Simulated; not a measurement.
**The first electron to leave Db²⁹⁺**

Aim: remove one electron from each of the outer sub-shells of Db²⁹⁺ ([Xe] 4f14 5d(3/2: 4, 5/2: 4)) in turn, let the ion relax, and find the cheapest removal. The parent's configuration is the lowest that an earlier search found at this level.

The numbers are computed with a radial shooting solver on a logarithmic mesh, Libxc functionals (Dirac Kohn-Sham, relativistic LDA (MacDonald-Vosko exchange, VWN5 correlation), spin-unpolarised, spherical densities, finite nucleus), except any that are marked as measured or tabulated.

3 further runs of the same task are left out: 3 set aside as unsound or not needed.

## Step 1: What is computed

| Quantity | Value |
| --- | --- |
| element | dubnium (Z = 105) |
| charge | +29 |
| electrons | 76 |
| configuration | [Xe] 4f14 5d(3/2: 4, 5/2: 4) |
| nuclear rms radius | 5.9599 fm |

In the logs a row gives level, spin channel, occupation and eigenvalue; Etot, Ekin, Encl (electron-nucleus), Eh (Hartree) and Exc are energies, all in hartree; err is the last residual, it the number of iterations.

A shell typed twice in an input gives the lower j, then the higher j.

## Step 2: The parent, Db²⁹⁺

The parent was computed earlier with the same settings: E = -39247.486022 hartree. Its outer levels (eV):

| level | occupation | energy (eV) |
| --- | --- | --- |
| 4d5/2 | 6 | -1952.2 |
| 4f5/2 | 6 | -1527.4 |
| 4f7/2 | 8 | -1502.1 |
| 5s1/2 | 2 | -1298.9 |
| 5p1/2 | 2 | -1207.8 |
| 5p3/2 | 4 | -1056.1 |
| 5d3/2 | 4 | -917.86 |
| 5d5/2 | 4 | -892.43 |

## Step 3: Remove 5d5/2: [Xe] 4f14 5d(3/2: 4, 5/2: 3)

Settings of this run:

```text
Z 105
configuration [Xe] 4f14 5d4 5d3
relativity Dirac
functional lda_x_rel,vwn5
spin unpolarised
j_filling energy
nucleus finite rms 5.9599 fm
c 137.035999084
```

What it wrote:

```text
1s1/2   1   2.0000       -5900.28116639
2s1/2   1   2.0000       -1188.80013095
2p1/2   1   2.0000       -1155.04958939
2p3/2   1   4.0000        -881.93421470
3s1/2   1   2.0000        -336.00978522
3p1/2   1   2.0000        -320.07327042
3p3/2   1   4.0000        -254.81383191
3d3/2   1   4.0000        -230.02845086
3d5/2   1   6.0000        -217.91651717
4s1/2   1   2.0000        -114.33392579
4p1/2   1   2.0000        -106.75806077
4p3/2   1   4.0000         -88.41212908
4d3/2   1   4.0000         -76.56466291
4d5/2   1   6.0000         -73.36574186
4f5/2   1   6.0000         -57.76235712
4f7/2   1   8.0000         -56.83041372
5s1/2   1   2.0000         -49.20482331
5p1/2   1   2.0000         -45.84918540
5p3/2   1   4.0000         -40.21231531
5d3/2   1   4.0000         -35.10994565
5d5/2   1   3.0000         -34.15800244
Etot -39214.010095816666
Ekin 52253.09913516103
Encl -102827.66886887667
Eh 11807.348401225623
Exc -446.78876332664464
err 1.7707355979194076e-10
it 15
```

E − E(parent) = 910.93 eV.

## Step 4: Remove 5d3/2: [Xe] 4f14 5d(3/2: 3, 5/2: 4)

Input: that of step 3 with these lines changed.

```diff
@@ -1,3 +1,3 @@
 Z 105
-configuration [Xe] 4f14 5d4 5d3
+configuration [Xe] 4f14 5d3 5d4
 relativity Dirac
```

What it wrote:

```text
1s1/2   1   2.0000       -5900.34299927
2s1/2   1   2.0000       -1188.85250391
2p1/2   1   2.0000       -1155.10545945
2p3/2   1   4.0000        -881.98614610
3s1/2   1   2.0000        -336.04968540
3p1/2   1   2.0000        -320.11374903
3p3/2   1   4.0000        -254.85328932
3d3/2   1   4.0000        -230.06826904
3d5/2   1   6.0000        -217.95577226
4s1/2   1   2.0000        -114.36811793
4p1/2   1   2.0000        -106.79248019
4p3/2   1   4.0000         -88.44531773
4d3/2   1   4.0000         -76.59803600
4d5/2   1   6.0000         -73.39868164
4f5/2   1   6.0000         -57.79555935
4f7/2   1   8.0000         -56.86344545
5s1/2   1   2.0000         -49.22809117
5p1/2   1   2.0000         -45.87205474
5p3/2   1   4.0000         -40.23145439
5d3/2   1   3.0000         -35.12817835
5d5/2   1   4.0000         -34.17536263
Etot -39213.05771641441
Ekin 52250.18263259575
Encl -102821.22814773585
Eh 11804.710895030956
Exc -446.7230963052692
err 1.7720061565863359e-10
it 15
```

E − E(parent) = 936.84 eV.

## Step 5: Remove 5p3/2: [Kr] 4d10 4f14 5s2 5p(1/2: 2, 3/2: 3) 5d(3/2: 4, 5/2: 4)

Input: that of step 4 with these lines changed.

```diff
@@ -1,3 +1,3 @@
 Z 105
-configuration [Xe] 4f14 5d3 5d4
+configuration [Kr] 4d10 4f14 5s2 5p2 5p3 5d4 5d4
 relativity Dirac
```

What it wrote:

```text
1s1/2   1   2.0000       -5900.45969865
2s1/2   1   2.0000       -1188.88600540
2p1/2   1   2.0000       -1155.15746840
2p3/2   1   4.0000        -882.01891783
3s1/2   1   2.0000        -336.08432370
3p1/2   1   2.0000        -320.14923847
3p3/2   1   4.0000        -254.88887308
3d3/2   1   4.0000        -230.09611955
3d5/2   1   6.0000        -217.98439361
4s1/2   1   2.0000        -114.40700109
4p1/2   1   2.0000        -106.83141538
4p3/2   1   4.0000         -88.48429971
4d3/2   1   4.0000         -76.63508792
4d5/2   1   6.0000         -73.43572144
4f5/2   1   6.0000         -57.83305814
4f7/2   1   8.0000         -56.90099365
5s1/2   1   2.0000         -49.25613539
5p1/2   1   2.0000         -45.89962843
5p3/2   1   3.0000         -40.25495999
5d3/2   1   4.0000         -35.15007109
5d5/2   1   4.0000         -34.19634989
Etot -39207.95363391688
Ekin 52244.54786577943
Encl -102807.89420625677
Eh 11802.037148967043
Exc -446.644442406583
err 1.802662075312065e-10
it 15
```

E − E(parent) = 1075.7 eV.

## Step 6: Remove 5p1/2: [Kr] 4d10 4f14 5s2 5p(1/2: 1, 3/2: 4) 5d(3/2: 4, 5/2: 4)

Input: that of step 5 with these lines changed.

```diff
@@ -1,3 +1,3 @@
 Z 105
-configuration [Kr] 4d10 4f14 5s2 5p2 5p3 5d4 5d4
+configuration [Kr] 4d10 4f14 5s2 5p1 5p4 5d4 5d4
 relativity Dirac
```

What it wrote:

```text
1s1/2   1   2.0000       -5900.76127626
2s1/2   1   2.0000       -1189.08888271
2p1/2   1   2.0000       -1155.36909978
2p3/2   1   4.0000        -882.21439351
3s1/2   1   2.0000        -336.25913396
3p1/2   1   2.0000        -320.32705553
3p3/2   1   4.0000        -255.06028516
3d3/2   1   4.0000        -230.26967699
3d5/2   1   6.0000        -218.15664203
4s1/2   1   2.0000        -114.55935137
4p1/2   1   2.0000        -106.98474752
4p3/2   1   4.0000         -88.63031394
4d3/2   1   4.0000         -76.78183092
4d5/2   1   6.0000         -73.58037722
4f5/2   1   6.0000         -57.98023325
4f7/2   1   8.0000         -57.04726050
5s1/2   1   2.0000         -49.34594850
5p1/2   1   1.0000         -45.98758813
5p3/2   1   4.0000         -40.32547681
5d3/2   1   4.0000         -35.21654070
5d5/2   1   4.0000         -34.25909536
Etot -39202.300242017016
Ekin 52220.90570009935
Encl -102767.6598432427
Eh 11790.867778063628
Exc -446.41387693729837
err 1.463490035990847e-08
it 14
```

E − E(parent) = 1229.6 eV.

## Step 7: What came out

| case | final configuration | Δ-SCF (eV) | −ε of the level emptied (eV) |
| --- | --- | --- | --- |
| remove 5d5/2 | [Xe] 4f14 5d(3/2: 4, 5/2: 3) | 910.93 | 892.43 |
| remove 5d3/2 | [Xe] 4f14 5d(3/2: 3, 5/2: 4) | 936.84 | 917.86 |
| remove 5p3/2 | [Kr] 4d10 4f14 5s2 5p(1/2: 2, 3/2: 3) 5d(3/2: 4, 5/2: 4) | 1075.7 | 1056.1 |
| remove 5p1/2 | [Kr] 4d10 4f14 5s2 5p(1/2: 1, 3/2: 4) 5d(3/2: 4, 5/2: 4) | 1229.6 | 1207.8 |

The 5d5/2 electron leaves first, at 910.93 eV; the next cheapest, 5d3/2, costs 936.84 eV. 5d5/2 is also the highest occupied level of the parent. NIST lists 908 eV (theoretical), between the same two configurations. Spin polarisation and multiplet splitting are left out, so open shells lie too high by an amount that depends on their filling.

Timing: 5 timed runs behind this took 0.19 to 0.2 s of wall time each (median 0.2 s), on one thread (processor not recorded).
